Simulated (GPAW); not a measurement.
# Lu3AlN (Pm-3m) in GPAW: equation of state with LDA

Aim: the equation of state of Lu3AlN with LDA.

Everything below comes from runs of GPAW 26.7.0. Logs are shortened: lines on timing, memory, paths and dates and some standing lists are left out, and cuts for length are marked. The log counts tension as positive stress, the text compression.

**1. The structure**

Symmetry: Pm-3m, No. 221, cubic system. Conventional cell: a = 4.603 Å, b = 4.603 Å, c = 4.603 Å, α = 90.00°, β = 90.00°, γ = 90.00°. Around Lu (site symmetry 4/mmm) lie 2 N at 2.30 Å. Al (site symmetry m-3m) has 12 Lu at 3.25 Å as nearest neighbours. N (site symmetry m-3m) has 6 Lu at 2.30 Å as nearest neighbours.

The cell comes from a database or a generator and needn't be the stable form of this composition.

**2. Equation of state, LDA**

The input, run.py:

```python
from ase import Atoms
from ase.eos import EquationOfState
from ase.io import Trajectory
from ase.units import GPa
from gpaw import GPAW, PW

atoms = Atoms(['Lu', 'Lu', 'Lu', 'Al', 'N'],
              cell=[[4.60314447, 0.0, 0.0],
                    [0.0, 4.60314447, 0.0],
                    [0.0, 0.0, 4.60314447]],
              scaled_positions=[[0.0, 0.5, 0.5],
                                [0.5, 0.0, 0.5],
                                [0.5, 0.5, 0.0],
                                [0.0, 0.0, 0.0],
                                [0.5, 0.5, 0.5]],
              pbc=True)

traj = Trajectory('eos.traj', 'w')
volumes, energies = [], []
for x in [0.94, 0.96, 0.98, 1.0, 1.02, 1.04, 1.06]:
    a = atoms.copy()
    a.set_cell(atoms.cell * x**(1 / 3), scale_atoms=True)
    calc = GPAW(mode=PW(800),
                xc='LDA',
                kpts={'size': (5, 5, 5), 'gamma': True},
                occupations={'name': 'fermi-dirac', 'width': 0.05},
                nbands=73,
                convergence={'density': 1e-05, 'energy': 1e-05},
                maxiter=150,
                txt=f'eos-{x:.2f}.txt')
    a.calc = calc
    energies.append(a.get_potential_energy(force_consistent=True))
    volumes.append(a.get_volume())
    p = -a.get_stress()[:3].mean() / GPa
    calc.write(f'eos-{x:.2f}.gpw')
    traj.write(a)
    print(f'{x:.2f} {volumes[-1]:10.4f} A^3 {energies[-1]:14.6f} eV {p:9.3f} GPa', flush=True)

v0, e0, B = EquationOfState(volumes, energies, eos='birchmurnaghan').fit()
print(f'V0 = {v0:.4f} A^3, E0 = {e0:.6f} eV, B0 = {B / GPa:.2f} GPa')
```

Potentials or basis: the program's PAW data sets (release 1.2.1) made for this functional, pw.

Command:

```bash
$ OMP_NUM_THREADS=1 python run.py
```

The program printed:

```text
__  _  _
 | _ |_)|_||  |
 |__||  | ||/\| - 26.7.0

Input parameters:
  mode=PW(ecut=800.0),
  convergence={'density': 1e-05, 'energy': 1e-05},
  kpts=MonkhorstPack(size=(5, 5, 5), gamma=True),
  maxiter=150,
  nbands=73,
  occupations=Occupations(name='fermi-dirac', width=0.05),
  xc=XC(name='LDA')

Diagonalizing LCAO Hamiltonian
Converting LCAO to pw mode
    .----------.
   /|          |
  / |          |
 *  |          |
 | Lu   N      |
 |  |          |
 |  .--Lu------.
 | /    Lu    /
 |/          /
 Al---------*

Atoms  # Å, Bohr magnetons
|   | symbol |        x |        y |        z |    initial magnetic moments |
|---|--------|----------|----------|----------|-----------------------------|
| 0 |     Lu | 0.000000 | 2.254588 | 2.254588 | ( 0.0000,  0.0000,  0.0000) |
| 1 |     Lu | 2.254588 | 0.000000 | 2.254588 | ( 0.0000,  0.0000,  0.0000) |
| 2 |     Lu | 2.254588 | 2.254588 | 0.000000 | ( 0.0000,  0.0000,  0.0000) |
| 3 |     Al | 0.000000 | 0.000000 | 0.000000 | ( 0.0000,  0.0000,  0.0000) |
| 4 |      N | 2.254588 | 2.254588 | 2.254588 | ( 0.0000,  0.0000,  0.0000) |

Unit cell  # Å
| periodic |        x |        y |        z |  lengths |    angles |
|----------|----------|----------|----------|----------|-----------|
|      yes | 4.509176 | 0.000000 | 0.000000 | 4.509176 | 90.000000 |
|      yes | 0.000000 | 4.509176 | 0.000000 | 4.509176 | 90.000000 |
|      yes | 0.000000 | 0.000000 | 4.509176 | 4.509176 | 90.000000 |

Number of symmetries: 48
Symmetry operations  # r_c * U_cc + t_c -> r_c
|    | kind |            matrix            |
|----|------|------------------------------|
|  0 |  E   |  1, 0, 0,  0, 1, 0,  0, 0, 1 |
|  1 |  σ   |  1, 0, 0,  0, 1, 0,  0, 0,-1 |
|  2 |  σ   |  1, 0, 0,  0, 0, 1,  0, 1, 0 |
|  3 |  C4  |  1, 0, 0,  0, 0, 1,  0,-1, 0 |
|  4 |  C4  |  1, 0, 0,  0, 0,-1,  0, 1, 0 |
|  5 |  σ   |  1, 0, 0,  0, 0,-1,  0,-1, 0 |
|  6 |  σ   |  1, 0, 0,  0,-1, 0,  0, 0, 1 |
|  7 |  C2  |  1, 0, 0,  0,-1, 0,  0, 0,-1 |
|  8 |  σ   |  0, 1, 0,  1, 0, 0,  0, 0, 1 |
|  9 |  C2  |  0, 1, 0,  1, 0, 0,  0, 0,-1 |
| 10 |  C3  |  0, 1, 0,  0, 0, 1,  1, 0, 0 |
| 11 |  S6  |  0, 1, 0,  0, 0, 1, -1, 0, 0 |
| 12 |  S6  |  0, 1, 0,  0, 0,-1,  1, 0, 0 |
| 13 |  C3  |  0, 1, 0,  0, 0,-1, -1, 0, 0 |
| 14 |  C4  |  0, 1, 0, -1, 0, 0,  0, 0, 1 |
| 15 |  S4  |  0, 1, 0, -1, 0, 0,  0, 0,-1 |
| 16 |  C3  |  0, 0, 1,  1, 0, 0,  0, 1, 0 |
| 17 |  S6  |  0, 0, 1,  1, 0, 0,  0,-1, 0 |
| 18 |  σ   |  0, 0, 1,  0, 1, 0,  1, 0, 0 |
| 19 |  C4  |  0, 0, 1,  0, 1, 0, -1, 0, 0 |
| 20 |  C2  |  0, 0, 1,  0,-1, 0,  1, 0, 0 |
| 21 |  S4  |  0, 0, 1,  0,-1, 0, -1, 0, 0 |
| 22 |  S6  |  0, 0, 1, -1, 0, 0,  0, 1, 0 |
| 23 |  C3  |  0, 0, 1, -1, 0, 0,  0,-1, 0 |
| 24 |  S6  |  0, 0,-1,  1, 0, 0,  0, 1, 0 |
| 25 |  C3  |  0, 0,-1,  1, 0, 0,  0,-1, 0 |
| 26 |  C4  |  0, 0,-1,  0, 1, 0,  1, 0, 0 |
| 27 |  σ   |  0, 0,-1,  0, 1, 0, -1, 0, 0 |
| 28 |  S4  |  0, 0,-1,  0,-1, 0,  1, 0, 0 |
| 29 |  C2  |  0, 0,-1,  0,-1, 0, -1, 0, 0 |
| 30 |  C3  |  0, 0,-1, -1, 0, 0,  0, 1, 0 |
| 31 |  S6  |  0, 0,-1, -1, 0, 0,  0,-1, 0 |
| 32 |  C4  |  0,-1, 0,  1, 0, 0,  0, 0, 1 |
| 33 |  S4  |  0,-1, 0,  1, 0, 0,  0, 0,-1 |
| 34 |  S6  |  0,-1, 0,  0, 0, 1,  1, 0, 0 |
| 35 |  C3  |  0,-1, 0,  0, 0, 1, -1, 0, 0 |
| 36 |  C3  |  0,-1, 0,  0, 0,-1,  1, 0, 0 |
| 37 |  S6  |  0,-1, 0,  0, 0,-1, -1, 0, 0 |
| 38 |  σ   |  0,-1, 0, -1, 0, 0,  0, 0, 1 |
| 39 |  C2  |  0,-1, 0, -1, 0, 0,  0, 0,-1 |
| 40 |  σ   | -1, 0, 0,  0, 1, 0,  0, 0, 1 |
| 41 |  C2  | -1, 0, 0,  0, 1, 0,  0, 0,-1 |
| 42 |  C2  | -1, 0, 0,  0, 0, 1,  0, 1, 0 |
| 43 |  S4  | -1, 0, 0,  0, 0, 1,  0,-1, 0 |
| 44 |  S4  | -1, 0, 0,  0, 0,-1,  0, 1, 0 |
| 45 |  C2  | -1, 0, 0,  0, 0,-1,  0,-1, 0 |
| 46 |  C2  | -1, 0, 0,  0,-1, 0,  0, 0, 1 |
| 47 |  i   | -1, 0, 0,  0,-1, 0,  0, 0,-1 |

BZ-sampling:
  Number of BZ points: 125
  Number of IBZ points: 10

  Monkhorst-Pack size: [5, 5, 5]
  Monkhorst-Pack shift: [0, 0, 0]

K-points  # in reciprocal-cell coordinates
|   |                                coordinates |     weight |
|---|--------------------------------------------|------------|
| 0 | (  0.00000000,   0.00000000,   0.00000000) | 0.00800000 |
| 1 | (  0.20000000,   0.00000000,   0.00000000) | 0.04800000 |
| 2 | (  0.20000000,   0.20000000,   0.00000000) | 0.09600000 |
| 3 | (  0.20000000,   0.20000000,   0.20000000) | 0.06400000 |
| 4 | (  0.40000000,   0.00000000,   0.00000000) | 0.04800000 |
| 5 | (  0.40000000,   0.20000000,   0.00000000) | 0.19200000 |
| 6 | (  0.40000000,   0.20000000,   0.20000000) | 0.19200000 |
| 7 | (  0.40000000,   0.40000000,   0.00000000) | 0.09600000 |
| 8 | (  0.40000000,   0.40000000,   0.20000000) | 0.19200000 |
| 9 | (  0.40000000,   0.40000000,   0.40000000) | 0.06400000 |

Plane wave coefficients: 4737
Cutoff: 800.0 eV

Spin-components: 1 (collinear spins)
Bands:           73
Projectors:      34
Spin-degeneracy: 2
Datatype:        complex128

Parallelization:
  kpt:    1
  domain: 1
  band:   1

Density:
  Valence electrons: 83.0
  Components: 1
  Grid points: [30 30 30]
  Charge: 0.0  # |e|

Potential:
  Grid points: [30 30 30]

species:
  Lu:
    name:    Lutetium
    Z:       71.0
    valence: 25
    core:    46
    charge:  0.0  # [|e|]
    compensation charges:
      type: gauss
      rc: 0.35  # [Å]
      lmax: 2
    cutoffs:
      filter: 1.17  # [Å]
      core: 1.59  # [Å]
    projectors
    | kind |    occ | energy [eV] | rcut [Å] |
    |------|--------|-------------|----------|
    |   5s |  2.000 |     -61.195 |    1.164 |
    |   6s |  2.000 |      -4.801 |    1.164 |
    |   5p |  6.000 |     -31.786 |    1.164 |
    |   6p |  0.000 |      -1.396 |    1.164 |
    |   5d |  1.000 |      -1.916 |    1.164 |
    |   4f | 14.000 |      -9.801 |    1.164 |
    |    d |        |      25.296 |    1.164 |
    |    f |        |      17.411 |    1.164 |

    Using partial waves for Lu as LCAO basis

  Al:
    name:    Aluminium
    Z:       13.0
    valence: 3
    core:    10
    charge:  0.0  # [|e|]
    compensation charges:
      type: gauss
      rc: 0.34  # [Å]
      lmax: 2
    cutoffs:
      filter: 1.91  # [Å]
      core: 2.36  # [Å]
    projectors
    | kind |    occ | energy [eV] | rcut [Å] |
    |------|--------|-------------|----------|
    |   3s |  2.000 |      -7.830 |    1.085 |
    |   3p |  1.000 |      -2.783 |    1.085 |
    |    s |        |      19.382 |    1.085 |
    |    p |        |      24.428 |    1.085 |
    |    d |        |       0.000 |    1.085 |

    Using partial waves for Al as LCAO basis

  N:
    name:    Nitrogen
    Z:       7.0
    valence: 5
    core:    2
    charge:  0.0  # [|e|]
    compensation charges:
      type: gauss
      rc: 0.18  # [Å]
      lmax: 2
    cutoffs:
      filter: 1.11  # [Å]
      core: 0.96  # [Å]
    projectors
    | kind |    occ | energy [eV] | rcut [Å] |
    |------|--------|-------------|----------|
    |   2s |  2.000 |     -18.420 |    0.603 |
    |   2p |  3.000 |      -7.237 |    0.529 |
    |    s |        |       8.791 |    0.603 |
    |    p |        |      19.974 |    0.529 |
    |    d |        |       0.000 |    0.577 |

    Using partial waves for N as LCAO basis

Reference energy: -1196190.772975  # eV

eigensolver:
  PPCG
  Converge bands: occupied
  niter=2

density mixing:
  MSR1-Mixer
  Pratt-step length: 0.05
  Maximum mixing coefficient: 0.75
  Old densities: 10
  SVD Regularization: 0.005
  Good broyden scale: 1.0
  Trust region scale: 1.0
  Backstep threshold: 4.0
  History deletion threshold: 6.0
  Fourier metric: weight=20.0, sigma=0.015

occupation numbers:
  Fermi-Dirac:
    width: 0.0500  # eV

poisson solver:
  ecut: 6400.0  # eV

xc functional:
  name: None

convergence criteria:
- Maximum integral of absolute [dens]ity change: 1e-05 electrons / valence electron
- Maximum [total energy] change in last 3 cyles: 1e-05 eV / valence electron
- Maximum integral of absolute [eigenst]ate change: 4e-08 eV^2 / valence electron
maximum number of iterations: 150

SCF iterations
|iter     | |      energy | eigst |  dens |
|---------|-|-------------|-------|-------|
|iter:   1| |  -35.703018 | -0.06 |       |
|iter:   2| |  -34.733441 | -1.53 | -1.36 |
|iter:   3| |  -32.673913 | -0.66 | -1.41 |
|iter:   4| |  -32.485115 | -1.84 | -1.78 |
|iter:   5| |  -32.482700 | -2.76 | -2.13 |
|iter:   6| |  -32.483978 | -3.79 | -2.58 |
|iter:   7| |  -32.483915 | -4.74 | -3.20 |
|iter:   8| |  -32.483950c| -5.29 | -3.47 |
|iter:   9| |  -32.483941c| -6.41 | -4.18 |
|iter:  10| |  -32.483942c| -7.64c| -4.79 |
|iter:  11| |  -32.483942c| -8.25c| -5.51c|

Converged in 11 steps
Energy contributions relative to reference atoms: (reference = -1196190.772975)

Energy contributions:
  Kinetic:          -0.183049
  Coulomb:           6.272121
  Zero:             -0.225426
  External:          0.000000
  Xc:              -38.342026
  Entropy:          -0.011123
  Spinorbit:         0.000000
  ----------------------------
  Free energy:     -32.489503
  Extrapolated:    -32.483942

dipole moment: (-28.446077, -28.446077, -28.446077)  # |e|*Ang

Fermi level: 9.811
Eigenvalues  # (at kpt = [0.000, 0.000, 0.000])
| band index |      eig [eV] | occ [0-2] |
|------------|---------------|-----------|
|          0 |       -46.145 |     2.000 |
|        ... |               |           |
|         35 |         7.449 |     2.000 |
|         36 |         7.449 |     2.000 |
|         37 |         7.449 |     2.000 |
|         38 |         8.172 |     2.000 |
|         39 |         8.172 |     2.000 |
|         40 |         8.890 |     2.000 |
[... 8 lines left out ...]
|         49 |        14.102 |     0.000 |
|         50 |        15.411 |     0.000 |
|        ... |               |           |
|         72 |        29.886 |     0.000 |

No gap
No difference between direct/indirect transitions

Stress tensor  # eV/Ang^3
|         x |         y |         z |
|-----------|-----------|-----------|
| -0.009620 |  0.000000 |  0.000000 |
|  0.000000 | -0.009620 |  0.000000 |
|  0.000000 |  0.000000 | -0.009620 |

# Writing to eos-0.94.gpw (mode='')
```

It took 8.6 min on 1 thread of Arm Neoverse V2, shared host; peak memory 0.57 GiB.

Results:

```yaml
Equilibrium_volume: 18.62 Å³/atom
Bulk_modulus: 114 GPa
Pressure_derivative_of_the_bulk_modulus: 4.1
```

Energy against volume, from the lowest point:
```csv
volume (Å³/atom),energy (meV/atom)
18.337,1.33
18.727,0.00
19.117,4.30
19.507,13.72
19.897,27.67
20.287,45.78
20.678,67.58
```

Caveat: one-centre terms of the f shell are cut off.
